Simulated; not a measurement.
# C2H8BClSe: a few steps of dynamics

Aim: follow C2H8BClSe for 20 steps with a Nosé-Hoover thermostat (500 K) and see how far bonds stretch and how energy moves between motion and potential.

Program: an electronic-structure code, Gaussian basis. Level of theory: PBE/def2-SVP. These are calculated values, not measurements.

### Step 1. The geometry

The structure was relaxed beforehand with PBE0-D4 in a triple-zeta def2 set.

13 atoms, charge 0, spin multiplicity 1.

Atoms are counted from 1 here; the program's logs count them from 0.

Bond lengths: C1–B2 1.560 Å, C1–H6 1.091 Å, C1–H7 1.099 Å, C1–H8 1.092 Å, B2–C3 1.560 Å, B2–Cl4 1.782 Å, C3–H9 1.099 Å, C3–H10 1.091 Å, C3–H11 1.092 Å, Se5–H12 1.467 Å, Se5–H13 1.467 Å. Angles: B2–C1–H6 113.7°, B2–C1–H7 107.2°, B2–C1–H8 112.6°, H6–C1–H7 106.5°, H6–C1–H8 109.7°, H7–C1–H8 106.8°, C1–B2–C3 124.4°, C1–B2–Cl4 117.5°, C3–B2–Cl4 117.5°, B2–C3–H9 107.2°, B2–C3–H10 113.7°, B2–C3–H11 112.6°, H9–C3–H10 106.5°, H9–C3–H11 106.8°, H10–C3–H11 109.7°, H12–Se5–H13 91.0°.

### Step 2. Dynamics

in.yaml reads:

```yaml
crystal:
  periodic: [false, false, false]
  atoms:
    - {symbol: C, position_ang: [-1.593201, 0.067926, -0.340661]}
    - {symbol: B, position_ang: [-0.078742, -0.069198, -0.687473]}
    - {symbol: C, position_ang: [0.759123, -1.367354, -0.474275]}
    - {symbol: Cl, position_ang: [0.673238, 1.250029, -1.619875]}
    - {symbol: Se, position_ang: [0.865777, 1.205843, 2.241471]}
    - {symbol: H, position_ang: [-1.920043, 1.099839, -0.206256]}
    - {symbol: H, position_ang: [-2.159303, -0.329276, -1.195227]}
    - {symbol: H, position_ang: [-1.879894, -0.525079, 0.530065]}
    - {symbol: H, position_ang: [0.592933, -2.008822, -1.351443]}
    - {symbol: H, position_ang: [1.834110, -1.190814, -0.419761]}
    - {symbol: H, position_ang: [0.435260, -1.937465, 0.398708]}
    - {symbol: H, position_ang: [2.136322, 1.338423, 1.521077]}
    - {symbol: H, position_ang: [0.354718, 2.431147, 1.618351]}
basis:
  gaussian: {orbitals: def2-SVP}
magnetization: {spin_polarized: true, initial_magnetization: 0}
hamiltonian: {xc: {name: PBE}}
md: {timestep: 1 fs, n_steps: 20, ensemble: nvt_nose_hoover, temperature: 500, initial_velocities: maxwell_boltzmann, seed: 827}
```

The run is started by

```
dft run in.yaml --threads 4 --pin off --events-out ev --progress --plain --max-ram 11315MiB
```

The program printed:

```text
Functional definition: PBE
  name "PBE"
  cite "Perdew, Burke & Ernzerhof, Phys. Rev. Lett. 77, 3865 (1996) doi:10.1103/PhysRevLett.77.3865"
  parent pbe
  parameter kappa = 0.804
  parameter beta = 0.06672455060314922
  exchange = pbe_x(kappa = kappa, mu = beta*pi^2/3)
  correlation = pbe_c(beta = beta)
1475 factors; their error is unknown
mean field evaluation 1: about -80708.2465 eV, gradient 5.1e1 eV
mean field evaluation 2: about -80690.3104 eV, gradient 7.3e1 eV
mean field evaluation 4: about -80721.1231 eV, gradient 5.5e0 eV
mean field evaluation 8: about -80721.2910 eV, gradient 5.5e-2 eV
mean field evaluation 16: about -80721.1578 eV, gradient 3.6e-5 eV
mean field -80721.15781208 eV, -2966.4478348281 hartree, gradient 5.4e-6 eV, S^2 0.000000; 0 other end points of the search recorded, 0 dependent functions left out
the calculation of the forces begins
reference -80721.15784882 eV, -2966.4478361783 hartree; 38, 38 occupied and 94, 94 virtual orbitals, 1475 factors
md step     0: t =     0.00 fs  T =   500.0 K  F+E_penalty+E_count = -80721.15781208 eV  E_kin = 0.710930 eV  conserved = -80720.44688209 eV  (30 SCF iters)
these checks for a lower state are left out or cut short: starts, cluster_reference, orbital_swaps, neighbouring_geometries, increment
1475 factors; their error is unknown
mean field -80721.10078086 eV, -2966.4457389692 hartree, gradient 1.1e-5 eV, S^2 0.000000; 0 other end points of the search recorded, 0 dependent functions left out
the calculation of the forces begins
reference -80721.10081768 eV, -2966.4457403225 hartree; 38, 38 occupied and 94, 94 virtual orbitals, 1475 factors
md step     1: t =     1.00 fs  T =   462.9 K  F+E_penalty+E_count = -80721.10078086 eV  E_kin = 0.658113 eV  conserved = -80720.44266910 eV  (30 SCF iters)
these checks for a lower state are left out or cut short: starts, cluster_reference, orbital_swaps, neighbouring_geometries, increment
1475 factors; their error is unknown
mean field evaluation 32: about -80721.0237 eV, gradient 1.1e-5 eV
mean field -80721.02371859 eV, -2966.4429069833 hartree, gradient 1.1e-5 eV, S^2 0.000000; 0 other end points of the search recorded, 0 dependent functions left out
the calculation of the forces begins
reference -80721.02375546 eV, -2966.4429083379 hartree; 38, 38 occupied and 94, 94 virtual orbitals, 1475 factors
md step     2: t =     2.00 fs  T =   411.6 K  F+E_penalty+E_count = -80721.02371859 eV  E_kin = 0.585306 eV  conserved = -80720.43842480 eV  (30 SCF iters)
these checks for a lower state are left out or cut short: starts, cluster_reference, orbital_swaps, neighbouring_geometries, increment
1475 factors; their error is unknown
mean field -80720.98563076 eV, -2966.4415072814 hartree, gradient 1.2e-5 eV, S^2 0.000000; 0 other end points of the search recorded, 0 dependent functions left out
the calculation of the forces begins
reference -80720.98566763 eV, -2966.4415086362 hartree; 38, 38 occupied and 94, 94 virtual orbitals, 1475 factors
md step     3: t =     3.00 fs  T =   383.4 K  F+E_penalty+E_count = -80720.98563076 eV  E_kin = 0.545190 eV  conserved = -80720.44048122 eV  (30 SCF iters)
these checks for a lower state are left out or cut short: starts, cluster_reference, orbital_swaps, neighbouring_geometries, increment
1475 factors; their error is unknown
mean field -80720.96194761 eV, -2966.4406369414 hartree, gradient 1.2e-5 eV, S^2 0.000000; 0 other end points of the search recorded, 0 dependent functions left out
the calculation of the forces begins
reference -80720.96198443 eV, -2966.4406382945 hartree; 38, 38 occupied and 94, 94 virtual orbitals, 1475 factors
md step     4: t =     4.00 fs  T =   365.0 K  F+E_penalty+E_count = -80720.96194761 eV  E_kin = 0.518910 eV  conserved = -80720.44313041 eV  (30 SCF iters)
these checks for a lower state are left out or cut short: starts, cluster_reference, orbital_swaps, neighbouring_geometries, increment
1475 factors; their error is unknown
mean field -80720.91435344 eV, -2966.4388878880 hartree, gradient 1.2e-5 eV, S^2 0.000000; 0 other end points of the search recorded, 0 dependent functions left out
the calculation of the forces begins
reference -80720.91439016 eV, -2966.4388892374 hartree; 38, 38 occupied and 94, 94 virtual orbitals, 1475 factors
md step     5: t =     5.00 fs  T =   332.3 K  F+E_penalty+E_count = -80720.91435344 eV  E_kin = 0.472500 eV  conserved = -80720.44202178 eV  (30 SCF iters)
these checks for a lower state are left out or cut short: starts, cluster_reference, orbital_swaps, neighbouring_geometries, increment
1475 factors; their error is unknown
mean field -80720.85515585 eV, -2966.4367124166 hartree, gradient 1.3e-5 eV, S^2 0.000000; 0 other end points of the search recorded, 0 dependent functions left out
the calculation of the forces begins
reference -80720.85519247 eV, -2966.4367137625 hartree; 38, 38 occupied and 94, 94 virtual orbitals, 1475 factors
md step     6: t =     6.00 fs  T =   292.4 K  F+E_penalty+E_count = -80720.85515585 eV  E_kin = 0.415771 eV  conserved = -80720.43964984 eV  (30 SCF iters)
these checks for a lower state are left out or cut short: starts, cluster_reference, orbital_swaps, neighbouring_geometries, increment
1475 factors; their error is unknown
mean field evaluation 64: about -80720.8193 eV, gradient 5.4e-5 eV
mean field -80720.81934784 eV, -2966.4353964966 hartree, gradient 1.3e-5 eV, S^2 0.000000; 0 other end points of the search recorded, 0 dependent functions left out
the calculation of the forces begins
reference -80720.81938444 eV, -2966.4353978415 hartree; 38, 38 occupied and 94, 94 virtual orbitals, 1475 factors
md step     7: t =     7.00 fs  T =   268.3 K  F+E_penalty+E_count = -80720.81934784 eV  E_kin = 0.381507 eV  conserved = -80720.43822607 eV  (30 SCF iters)
these checks for a lower state are left out or cut short: starts, cluster_reference, orbital_swaps, neighbouring_geometries, increment
1475 factors; their error is unknown
mean field -80720.83032384 eV, -2966.4357998573 hartree, gradient 1.3e-5 eV, S^2 0.000000; 0 other end points of the search recorded, 0 dependent functions left out
the calculation of the forces begins
reference -80720.83036051 eV, -2966.4358012049 hartree; 38, 38 occupied and 94, 94 virtual orbitals, 1475 factors
md step     8: t =     8.00 fs  T =   276.2 K  F+E_penalty+E_count = -80720.83032384 eV  E_kin = 0.392763 eV  conserved = -80720.43809881 eV  (30 SCF iters)
these checks for a lower state are left out or cut short: starts, cluster_reference, orbital_swaps, neighbouring_geometries, increment
1475 factors; their error is unknown
mean field -80720.88979592 eV, -2966.4379854157 hartree, gradient 1.3e-5 eV, S^2 0.000000; 0 other end points of the search recorded, 0 dependent functions left out
the calculation of the forces begins
reference -80720.88983275 eV, -2966.4379867693 hartree; 38, 38 occupied and 94, 94 virtual orbitals, 1475 factors
md step     9: t =     9.00 fs  T =   316.9 K  F+E_penalty+E_count = -80720.88979592 eV  E_kin = 0.450594 eV  conserved = -80720.43994418 eV  (30 SCF iters)
these checks for a lower state are left out or cut short: starts, cluster_reference, orbital_swaps, neighbouring_geometries, increment
1475 factors; their error is unknown
mean field -80720.96797875 eV, -2966.4408585820 hartree, gradient 1.2e-5 eV, S^2 0.000000; 0 other end points of the search recorded, 0 dependent functions left out
the calculation of the forces begins
reference -80720.96801580 eV, -2966.4408599434 hartree; 38, 38 occupied and 94, 94 virtual orbitals, 1475 factors
md step    10: t =    10.00 fs  T =   369.3 K  F+E_penalty+E_count = -80720.96797875 eV  E_kin = 0.525161 eV  conserved = -80720.44383056 eV  (30 SCF iters)
these checks for a lower state are left out or cut short: starts, cluster_reference, orbital_swaps, neighbouring_geometries, increment
1475 factors; their error is unknown
mean field -80721.00888333 eV, -2966.4423617975 hartree, gradient 1.2e-5 eV, S^2 0.000000; 0 other end points of the search recorded, 0 dependent functions left out
the calculation of the forces begins
reference -80721.00892057 eV, -2966.4423631658 hartree; 38, 38 occupied and 94, 94 virtual orbitals, 1475 factors
md step    11: t =    11.00 fs  T =   396.9 K  F+E_penalty+E_count = -80721.00888333 eV  E_kin = 0.564371 eV  conserved = -80720.44585745 eV  (30 SCF iters)
these checks for a lower state are left out or cut short: starts, cluster_reference, orbital_swaps, neighbouring_geometries, increment
1475 factors; their error is unknown
mean field evaluation 96: about -80721.1036 eV, gradient 1.7e0 eV
mean field -80720.98792284 eV, -2966.4415915135 hartree, gradient 1.3e-5 eV, S^2 0.000000; 0 other end points of the search recorded, 0 dependent functions left out
the calculation of the forces begins
reference -80720.98796018 eV, -2966.4415928857 hartree; 38, 38 occupied and 94, 94 virtual orbitals, 1475 factors
md step    12: t =    12.00 fs  T =   384.8 K  F+E_penalty+E_count = -80720.98792284 eV  E_kin = 0.547064 eV  conserved = -80720.44256722 eV  (30 SCF iters)
these checks for a lower state are left out or cut short: starts, cluster_reference, orbital_swaps, neighbouring_geometries, increment
1475 factors; their error is unknown
mean field -80720.95222937 eV, -2966.4402798029 hartree, gradient 1.3e-5 eV, S^2 0.000000; 0 other end points of the search recorded, 0 dependent functions left out
the calculation of the forces begins
reference -80720.95226673 eV, -2966.4402811759 hartree; 38, 38 occupied and 94, 94 virtual orbitals, 1475 factors
md step    13: t =    13.00 fs  T =   361.8 K  F+E_penalty+E_count = -80720.95222937 eV  E_kin = 0.514480 eV  conserved = -80720.43982895 eV  (30 SCF iters)
these checks for a lower state are left out or cut short: starts, cluster_reference, orbital_swaps, neighbouring_geometries, increment
1475 factors; their error is unknown
mean field -80720.93917472 eV, -2966.4398000532 hartree, gradient 1.2e-5 eV, S^2 0.000000; 0 other end points of the search recorded, 0 dependent functions left out
the calculation of the forces begins
reference -80720.93921205 eV, -2966.4398014249 hartree; 38, 38 occupied and 94, 94 virtual orbitals, 1475 factors
md step    14: t =    14.00 fs  T =   351.1 K  F+E_penalty+E_count = -80720.93917472 eV  E_kin = 0.499167 eV  conserved = -80720.44247106 eV  (30 SCF iters)
these checks for a lower state are left out or cut short: starts, cluster_reference, orbital_swaps, neighbouring_geometries, increment
1475 factors; their error is unknown
mean field -80720.91438169 eV, -2966.4388889262 hartree, gradient 1.2e-5 eV, S^2 0.000000; 0 other end points of the search recorded, 0 dependent functions left out
the calculation of the forces begins
reference -80720.91441895 eV, -2966.4388902954 hartree; 38, 38 occupied and 94, 94 virtual orbitals, 1475 factors
md step    15: t =    15.00 fs  T =   332.9 K  F+E_penalty+E_count = -80720.91438169 eV  E_kin = 0.473272 eV  conserved = -80720.44396970 eV  (30 SCF iters)
these checks for a lower state are left out or cut short: starts, cluster_reference, orbital_swaps, neighbouring_geometries, increment
1475 factors; their error is unknown
mean field evaluation 128: about -80720.8534 eV, gradient 4.0e-4 eV
mean field -80720.85344607 eV, -2966.4366495834 hartree, gradient 1.2e-5 eV, S^2 0.000000; 0 other end points of the search recorded, 0 dependent functions left out
the calculation of the forces begins
reference -80720.85348324 eV, -2966.4366509494 hartree; 38, 38 occupied and 94, 94 virtual orbitals, 1475 factors
md step    16: t =    16.00 fs  T =   291.9 K  F+E_penalty+E_count = -80720.85344607 eV  E_kin = 0.415096 eV  conserved = -80720.44160382 eV  (30 SCF iters)
these checks for a lower state are left out or cut short: starts, cluster_reference, orbital_swaps, neighbouring_geometries, increment
1475 factors; their error is unknown
mean field -80720.78620203 eV, -2966.4341784104 hartree, gradient 1.2e-5 eV, S^2 0.000000; 0 other end points of the search recorded, 0 dependent functions left out
the calculation of the forces begins
reference -80720.78623913 eV, -2966.4341797740 hartree; 38, 38 occupied and 94, 94 virtual orbitals, 1475 factors
md step    17: t =    17.00 fs  T =   246.8 K  F+E_penalty+E_count = -80720.78620203 eV  E_kin = 0.350906 eV  conserved = -80720.43892074 eV  (30 SCF iters)
these checks for a lower state are left out or cut short: starts, cluster_reference, orbital_swaps, neighbouring_geometries, increment
1475 factors; their error is unknown
mean field -80720.75283654 eV, -2966.4329522514 hartree, gradient 1.2e-5 eV, S^2 0.000000; 0 other end points of the search recorded, 0 dependent functions left out
the calculation of the forces begins
reference -80720.75287361 eV, -2966.4329536138 hartree; 38, 38 occupied and 94, 94 virtual orbitals, 1475 factors
md step    18: t =    18.00 fs  T =   224.3 K  F+E_penalty+E_count = -80720.75283654 eV  E_kin = 0.318952 eV  conserved = -80720.43786814 eV  (30 SCF iters)
these checks for a lower state are left out or cut short: starts, cluster_reference, orbital_swaps, neighbouring_geometries, increment
1475 factors; their error is unknown
mean field -80720.77130965 eV, -2966.4336311257 hartree, gradient 1.2e-5 eV, S^2 0.000000; 0 other end points of the search recorded, 0 dependent functions left out
the calculation of the forces begins
reference -80720.77134672 eV, -2966.4336324881 hartree; 38, 38 occupied and 94, 94 virtual orbitals, 1475 factors
1475 factors; their error is unknown
mean field evaluation 160: about -80720.9059 eV, gradient 2.4e-1 eV
mean field -80720.77130965 eV, -2966.4336311257 hartree, gradient 1.2e-5 eV, S^2 0.000000; 1 other end points of the search recorded, 0 dependent functions left out
the calculation of the forces begins
reference -80720.77134672 eV, -2966.4336324881 hartree; 38, 38 occupied and 94, 94 virtual orbitals, 1475 factors
md step    19: t =    19.00 fs  T =   237.1 K  F+E_penalty+E_count = -80720.77130965 eV  E_kin = 0.337140 eV  conserved = -80720.43854206 eV  (31 SCF iters)
these checks for a lower state are left out or cut short: starts, cluster_reference, orbital_swaps, neighbouring_geometries, increment
1475 factors; their error is unknown
mean field -80720.83090462 eV, -2966.4358212003 hartree, gradient 1.2e-5 eV, S^2 0.000000; 0 other end points of the search recorded, 0 dependent functions left out
the calculation of the forces begins
reference -80720.83094172 eV, -2966.4358225637 hartree; 38, 38 occupied and 94, 94 virtual orbitals, 1475 factors
1475 factors; their error is unknown
mean field evaluation 192: about -80720.8309 eV, gradient 3.9e-3 eV
mean field -80720.83090462 eV, -2966.4358212003 hartree, gradient 1.2e-5 eV, S^2 0.000000; 1 other end points of the search recorded, 0 dependent functions left out
the calculation of the forces begins
reference -80720.83094172 eV, -2966.4358225637 hartree; 38, 38 occupied and 94, 94 virtual orbitals, 1475 factors
md step    20: t =    20.00 fs  T =   277.4 K  F+E_penalty+E_count = -80720.83090462 eV  E_kin = 0.394403 eV  conserved = -80720.44134682 eV  (31 SCF iters)
Total energy: -80720.83094172 eV, -2966.4358225637 hartree
Atom 0 at    -1.574670     0.177013    -0.280778 Å, force     0.249204    -1.798622    -0.740994 eV/Å
Atom 1 at    -0.036471    -0.054963    -0.575710 Å, force     0.343940    -0.723639    -0.515876 eV/Å
Atom 2 at     0.863679    -1.413079    -0.500130 Å, force    -2.639966     0.722583     1.212203 eV/Å
Atom 3 at     0.660815     1.218515    -1.642169 Å, force     0.229227     0.176780     0.004211 eV/Å
Atom 4 at     0.845140     1.199092     2.223686 Å, force     0.212709     0.165686     0.051451 eV/Å
Atom 5 at    -1.705112     1.241781    -0.133444 Å, force    -0.647130     0.621138     0.283719 eV/Å
Atom 6 at    -2.155969    -0.181340    -1.190191 Å, force     0.490024     0.609042     0.187897 eV/Å
Atom 7 at    -2.010083    -0.504347     0.474438 Å, force     0.102370     0.406097     0.561714 eV/Å
Atom 8 at     0.408853    -1.908660    -1.381923 Å, force     0.119366    -0.383044    -0.204498 eV/Å
Atom 9 at     1.905853    -1.227074    -0.703738 Å, force     0.947139    -0.133340     0.115933 eV/Å
Atom 10 at     0.581187    -2.054911     0.410302 Å, force     0.713272     0.574009    -0.937276 eV/Å
Atom 11 at     1.997457     1.635508     1.375402 Å, force    -0.222072     0.025742     0.187027 eV/Å
Atom 12 at     0.505602     2.606508     2.618035 Å, force     0.101919    -0.262431    -0.205511 eV/Å
Dipole moment:    -0.051633     0.009225     0.217394 e Å
```

Run time: 1.9 min. Hardware: 4 threads of AMD EPYC, shared host; peak memory 0.61 GiB.

### Step 3. The trajectory

Step by step, with energies from the first frame:

```csv
time (fs),T (K),potential (meV),conserved (meV),C3–H11 (Å)
0.0,500,0.0,0.00,1.092
1.0,463,57.0,4.21,1.061
2.0,412,134.1,8.46,1.050
3.0,383,172.2,6.40,1.063
4.0,365,195.9,3.75,1.094
5.0,332,243.5,4.86,1.131
6.0,292,302.7,7.23,1.162
7.0,268,338.5,8.66,1.178
8.0,276,327.5,8.78,1.176
9.0,317,268.0,6.94,1.156
10.0,369,189.8,3.05,1.123
11.0,397,148.9,1.03,1.085
12.0,385,169.9,4.31,1.056
13.0,362,205.6,7.05,1.048
14.0,351,218.6,4.41,1.064
15.0,333,243.4,2.91,1.097
16.0,292,304.4,5.28,1.135
17.0,247,371.6,7.96,1.165
18.0,224,405.0,9.01,1.178
19.0,237,386.5,8.34,1.173
20.0,277,326.9,5.54,1.149
```

Positions (Å) and forces (eV/Å) at 20.0 fs:

```xyz
13

C    -1.575    0.177   -0.281    0.249   -1.799   -0.741
B    -0.036   -0.055   -0.576    0.344   -0.724   -0.516
C     0.864   -1.413   -0.500   -2.640    0.723    1.212
Cl    0.661    1.219   -1.642    0.229    0.177    0.004
Se    0.845    1.199    2.224    0.213    0.166    0.051
H    -1.705    1.242   -0.133   -0.647    0.621    0.284
H    -2.156   -0.181   -1.190    0.490    0.609    0.188
H    -2.010   -0.504    0.474    0.102    0.406    0.562
H     0.409   -1.909   -1.382    0.119   -0.383   -0.204
H     1.906   -1.227   -0.704    0.947   -0.133    0.116
H     0.581   -2.055    0.410    0.713    0.574   -0.937
H     1.997    1.636    1.375   -0.222    0.026    0.187
H     0.506    2.607    2.618    0.102   -0.262   -0.206
```

### Step 4. Outcome

| quantity | value |
| --- | --- |
| length | 20 steps of 1.0 fs |
| temperature, first and last frame | 500, 277 K |
| temperature, second half | mean 316 K, from 224 to 397 K |
| swing of the potential | 405 meV |
| largest change of the conserved energy | 9.01 meV |
| range of C3–H11 | 1.048 to 1.178 Å |

In words: The temperature starts at 500 K and ranges from 224 to 500 K; in so small a system it swings widely. The conserved energy moves by 9.01 meV, 2.2 % of the potential's swing, so the step is short enough for this stretch. C3–H11 swings most, by 0.13 Å; no bond breaks. A run of 20 fs gives no averages.
